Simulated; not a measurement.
# LuBi3: densities and their differences, part 2 of 2

For LuBi3 at its listed geometry, this session asks how the density differs from that of free atoms, which states sit where, how the functional moves the density, how expansion changes the bonding charge and where a hole goes.

DFT PBE, scalar-relativistic, plane waves, PAW.

## 7. Removing 0.2 electron a cell

A uniform background keeps the cell neutral, and the atoms stay fixed.

The input, input.yaml:

```yaml
crystal:
  lattice:
    - [4.940447, 0.0, 0.0]
    - [0.0, 4.940447, 0.0]
    - [0.0, 0.0, 4.940447]
  atoms:
    - { symbol: Lu, position: [0.0, 0.0, 0.0] }
    - { symbol: Bi, position: [0.0, 0.5, 0.5] }
    - { symbol: Bi, position: [0.5, 0.5, 0.0] }
    - { symbol: Bi, position: [0.5, 0.0, 0.5] }
total_charge: 0.2
basis:
  ecutwfc: 420
  fft_grid_basis: typed
kpoints:
  mp_grid: { grid: [8, 8, 8] }
hamiltonian:
  xc: pbe
  pseudopotentials: { kind: paw }
scf:
  occupations: { method: gaussian, width: 0.05 }
output:
  forces: true
  stress: true
  eigenvalues: true
  bader: true
  write_density: true
  volumetric_format: npy
```

Command:

```bash
dft run input.yaml --threads 1 --pin off --max-ram 2560MiB --backend cpu --events-out ev --progress --plain --runs-dir out
```

What it wrote:

```text
Warning: RAYON_NUM_THREADS=1 ignored (pool sized by the plan → 1); use --threads N
Engine: dft, aarch64-unknown-linux-gnu
Pseudopotentials: kind: paw
Pseudopotential: Lu, paw, valence charge 25, recommended cutoff 420 eV (normal), Lu.paw
Pseudopotential: Bi, paw, valence charge 15, recommended cutoff 420 eV (normal), Bi.paw
Functional definition: PBE
  parameter kappa = 0.804
  parameter beta = 0.06672455060314922
  exchange = pbe_x(kappa = kappa, mu = beta*pi^2/3)
  correlation = pbe_c(beta = beta)
Crystal: 4 atoms, lattice volume = 120.587 Å³
Basis set: ecut = 420 eV, 2373 PW (Γ), exchange–correlation on 72×72×72 points (8 copies of the dense FFT grid, shifted against one another)
Bands: 42, of which v1, the nominal top of the filled ones, is band 35 counted from 1 (34 counted from 0)
Symmetry: 48 space group operations
Space group: Pm-3m (ITA 221), of the structure as read, at distance tolerance 4.9e-5 Å
k-points: 35 of 512
Non-local potential: Lu, projectors of the file, l = 0: 3, l = 1: 2, l = 2: 2, l = 3: 3
Non-local potential: Bi, projectors of the file, l = 0: 2, l = 1: 2, l = 2: 2, l = 3: 2
PAW form: soft (Blöchl's): semilocal exchange-correlation on the pseudo side does not see the compensation charge
PAW one-centre angular grid: Lu, 590 points (default); XC on 64 Gauss nodes
PAW one-centre angular grid: Bi, 590 points (default); XC on 64 Gauss nodes
Initial density: superposition of atomic densities (neutral atoms scaled as one to the charged cell's electrons: chi_scale 0, normalization atom), corrected by the library's trained network
Initial wavefunctions: pseudopotential atomic-orbital guess
Functional: x = pbe(κ = 0.804, μ = 0.2195149727645171), c = pbe(β = 0.06672455060314922)
SCF iter   1: F=—  HF=-51925.559725 eV  |F-HF|=—  |Δ(HF+E_count)|=         —  Δρ=1.16e-2  dr2=2.03e-1  ethr=1.77e-3  ⟨swp⟩=8.3  Hψ=6196  notcnv=0
preconditioner: auto → Kerker (q_TF=auto, 2.491 Å⁻¹)  [metal: Δε(μ)=0.007 eV  Ē_g=16.229 eV  σ=0.050 eV  W_gap=0.08  n_scr=26 (ndim 8)  ℏωp=26.6 eV  f_vac=0.000  D(μ)=2.69/eV (n_scr^D=18)]
SCF iter   2: F=—  HF=-51925.506705 eV  |F-HF|=—  |Δ(HF+E_count)|=   5.30e-2  Δρ=4.18e-3  dr2=3.63e-2  ethr=2.91e-4  ⟨swp⟩=3.6  Hψ=3387  notcnv=0  defer=58
SCF iter   3: F=—  HF=-51925.486216 eV  |F-HF|=—  |Δ(HF+E_count)|=   2.05e-2  Δρ=3.63e-3  dr2=2.38e-2  ethr=5.20e-5  ⟨swp⟩=2.1  Hψ=2574  notcnv=0  defer=58
SCF iter   4: F=—  HF=-51925.477221 eV  |F-HF|=—  |Δ(HF+E_count)|=   9.00e-3  Δρ=1.12e-3  dr2=1.31e-3  ethr=3.41e-5  ⟨swp⟩=2.8  Hψ=3231  notcnv=0  defer=58
SCF iter   5: F=—  HF=-51925.478517 eV  |F-HF|=—  |Δ(HF+E_count)|=   1.30e-3  Δρ=2.87e-4  dr2=1.59e-4  ethr=1.88e-6  ⟨swp⟩=3.0  Hψ=3655  notcnv=0  defer=58
SCF iter   6: F=—  HF=-51925.478338 eV  |F-HF|=—  |Δ(HF+E_count)|=   1.79e-4  Δρ=1.36e-4  dr2=4.48e-5  ethr=2.28e-7  ⟨swp⟩=3.0  Hψ=2846  notcnv=0  defer=58
SCF iter   7: F=—  HF=-51925.478303 eV  |F-HF|=—  |Δ(HF+E_count)|=   3.54e-5  Δρ=3.06e-5  dr2=2.02e-6  ethr=6.42e-8  ⟨swp⟩=2.8  Hψ=2657  notcnv=0  defer=58
SCF iter   8: F=—  HF=-51925.478271 eV  |F-HF|=—  |Δ(HF+E_count)|=   3.23e-5  Δρ=9.04e-6  dr2=1.49e-7  ethr=2.89e-9  ⟨swp⟩=2.5  Hψ=2811  notcnv=0  defer=58
SCF iter   9: F=-51925.478271 eV  HF=-51925.478271 eV  |F-HF|=4.58e-8  |Δ(HF+E_count)|=   4.54e-8  Δρ=2.19e-6  dr2=7.38e-9  ethr=1.43e-10  ⟨swp⟩=13.7  Hψ=9118  notcnv=0
SCF 1 converged in 9 iterations: F = -51925.478271 eV  dr2 = 7.38e-9
SCF converged after 9 iterations
Free energy (F): -51925.478271 eV
Harris-Foulkes:  -51925.478271 eV  (|F-HF|=4.58e-8)
Internal energy: -51925.475423 eV  (E = F + TS)
E sigma→0 (E₀):  -51925.476847 eV
Entropy (-TS):   -0.002848 eV (-0.712 meV/atom)
Fermi energy:    12.638460 eV
--- Per-component energies (eV) ---
  E_band       = -262.119435
  E_kinetic    = 1319.752464
  E_local      = -11426.685097  (includes V_loc(G=0)·N_el)
  E_nonlocal   = 2254.428361
  E_hartree    = 4390.627946
  E_xc         = -669.955260
  E_vxc        = -688.385811  (∫ρ·V_xc dr)
  E_paw        = -39362.211777  (= ΣΔE_a)
  E_vpaw       = -502.484545  (= ΣTr[D̂ρ^β])
  E_aug_tail   = -0.001269  (compensation charges beyond the density's cutoff)
  E_ewald      = -8431.430790
  E_smearing   = -0.002848  (= −TS)
  E_closure    = 0.000000  (closes the sum)
  E_deformation_potential = 3.535559  (in the stress; not in F)
  Σ components = -51925.478271   (vs F -51925.478271, Δ=0.00e0)
--- Forces (eV/Å), atoms counted from 1 ---
  atom   1  Lu    -0.00000000     0.00000000     0.00000000
  atom   2  Bi     0.00000000     0.00000000     0.00000000
  atom   3  Bi     0.00000000     0.00000000    -0.00000000
  atom   4  Bi     0.00000000    -0.00000000     0.00000000
  max |Σ_I F_I| component: 6.97e-29 eV/Å
--- Stress (GPa, compression-positive) ---
        0.110058       0.000000      -0.000000
        0.000000       0.110058       0.000000
        0.000000       0.000000       0.110058
  P = ⅓ Tr σ = 0.1101 GPa (1.101 kbar)
--- Band table (eV; the first three rows and the last of 35) ---
  k-point 0: bands = ["-44.7766", "-15.4091", "-15.4091", "-15.4091", "-10.2188", "-10.2188", "-10.2188", "-10.2158", "-10.0930", "-10.0930", "-10.0759", "-10.0759", "-10.0534", "-10.0534", "-10.0534", "-9.9863", "-9.9863", "-9.9863", "-9.9600", "-0.3511", "3.2238", "3.2238", "6.4972", "6.4972", "6.4972", "6.4985", "6.4985", "6.4985", "6.5092", "8.8997", "8.8997", "8.8997", "12.4232", "13.1861", "13.1861", "13.1861", "13.7210", "13.7210", "14.0495", "14.0495", "14.0495", "15.3609"]
  k-point 1: bands = ["-44.7766", "-15.4101", "-15.4092", "-15.4092", "-10.2179", "-10.2108", "-10.2104", "-10.2104", "-10.0930", "-10.0889", "-10.0793", "-10.0753", "-10.0542", "-10.0531", "-10.0531", "-9.9953", "-9.9953", "-9.9863", "-9.9642", "-0.2653", "3.0126", "3.2426", "6.4977", "6.4977", "6.4994", "6.4995", "6.4995", "6.5000", "6.5091", "8.9663", "8.9663", "9.0123", "12.2466", "12.6817", "12.6817", "12.7248", "13.7645", "14.0643", "14.6832", "14.6832", "14.8134", "14.8994"]
  k-point 2: bands = ["-44.7765", "-15.4124", "-15.4095", "-15.4095", "-10.2157", "-10.1968", "-10.1863", "-10.1863", "-10.0969", "-10.0856", "-10.0805", "-10.0707", "-10.0564", "-10.0530", "-10.0530", "-10.0202", "-10.0202", "-9.9863", "-9.9757", "-0.0157", "2.4882", "3.2891", "6.4984", "6.4984", "6.5010", "6.5024", "6.5024", "6.5074", "6.5090", "9.1474", "9.1474", "9.3098", "11.3352", "12.0391", "12.0391", "13.0262", "14.0942", "14.1009", "14.4697", "14.6923", "14.6923", "15.7204"]
  k-point 34: bands = ["-44.7765", "-15.4129", "-15.4129", "-15.4129", "-10.1707", "-10.1707", "-10.1707", "-10.1356", "-10.1356", "-10.1356", "-10.1164", "-10.0819", "-10.0819", "-10.0819", "-10.0330", "-10.0330", "-9.9786", "-9.9786", "-9.9786", "2.0175", "2.0175", "2.0175", "6.4844", "6.5028", "6.5028", "6.5028", "6.5028", "6.5028", "6.5028", "7.3753", "8.3877", "8.3877", "8.3877", "11.7467", "15.0192", "15.0192", "15.0483", "15.0483", "15.0483", "16.3551", "16.3551", "16.3551"]
--- Bader charges: 4 sites ---
  site symbol  charge [e]  shift [e]
     0     Lu      1.4224     0.0000
     1     Bi     -0.4075     0.0000
     2     Bi     -0.4075     0.0000
     3     Bi     -0.4075     0.0000
  estimated error of the sums over rays = 1.8e-4 e
```

Run time: 44 s. Hardware: 1 thread of Arm Neoverse N1, shared host; peak memory 0.44 GiB.

Change of density for each electron removed.

Density after less before, for each carrier, in a lattice plane of the grid's cell (edges 4.94 and 4.94 Å, at 0.000 of the third edge), which holds Lu and Bi.

Values in 10⁻³ per Å³, 12 rows by 12 columns:
```
-17.04  -5.49  -9.43 -13.42 -10.21  -7.20  -6.11  -7.20 -10.21 -13.42  -9.43  -5.49
-11.83  -9.43 -11.11 -11.41  -9.39  -7.94  -7.49  -7.94  -9.39 -11.41 -11.11  -9.43
-14.84 -13.42 -11.41 -10.07  -9.74 -10.36 -10.90 -10.36  -9.74 -10.07 -11.41 -13.42
-10.81 -10.21  -9.39  -9.74 -11.17 -10.54  -9.06 -10.54 -11.17  -9.74  -9.39 -10.21
 -7.15  -7.20  -7.94 -10.36 -10.54  -4.75  -5.89  -4.75 -10.54 -10.36  -7.94  -7.20
 -5.84  -6.11  -7.49 -10.90  -9.06  -5.89  -5.09  -5.89  -9.06 -10.90  -7.49  -6.11
 -7.15  -7.20  -7.94 -10.36 -10.54  -4.75  -5.89  -4.75 -10.54 -10.36  -7.94  -7.20
-10.81 -10.21  -9.39  -9.74 -11.17 -10.54  -9.06 -10.54 -11.17  -9.74  -9.39 -10.21
-14.84 -13.42 -11.41 -10.07  -9.74 -10.36 -10.90 -10.36  -9.74 -10.07 -11.41 -13.42
-11.83  -9.43 -11.11 -11.41  -9.39  -7.94  -7.49  -7.94  -9.39 -11.41 -11.11  -9.43
-17.04  -5.49  -9.43 -13.42 -10.21  -7.20  -6.11  -7.20 -10.21 -13.42  -9.43  -5.49
-36.77 -17.04 -11.83 -14.84 -10.81  -7.15  -5.84  -7.15 -10.81 -14.84 -11.83 -17.04
```
Columns run along the first of these edges and rows up along the second, over one cell in 12 and 12 even steps from the bottom left corner. Atoms in the plane (fractional): Lu at (0.00, 0.00), Bi at (0.50, 0.50).

Describe the change of density.

In space (atomic cells sized by Bader volumes, not orbital character) the change of density that the hole brings, screening included, divides as Bi about 80 % and Lu about 20 %; this need not match the band edge's orbital character.
Outside the cores it is densest at the edge of the Lu core regions.
There is almost no counter-flow of charge.

## 8. What came out

The summary covers parts 1 to 2.

| quantity | value |
| --- | --- |
| gap on the mesh | none (metal) |
| pressure | -0.1 GPa |
| Bader charges | Lu +1.37, Bi -0.46 e |
| the states at the Fermi level | Bi 6p (55 %), Lu 5d (25 %) and Lu 6s (15 %) |
| with PBEsol | gap none (metal), -2.9 GPa, 42 s against 51 s |
| at 106 % volume | -2.9 GPa, gap none (metal), Bader Lu +1.35, Bi -0.45 e |

In words: Bi–Lu goes from 3.49 to 3.56 Å with the volume, and the deformation density at its midpoint stays at +0.01 e/Å³. In space (atomic cells sized by Bader volumes, not orbital character) the change of density that the hole brings, screening included, divides as Bi about 80 % and Lu about 20 %; this need not match the band edge's orbital character. Spin-orbit coupling is left out for Bi, Lu.
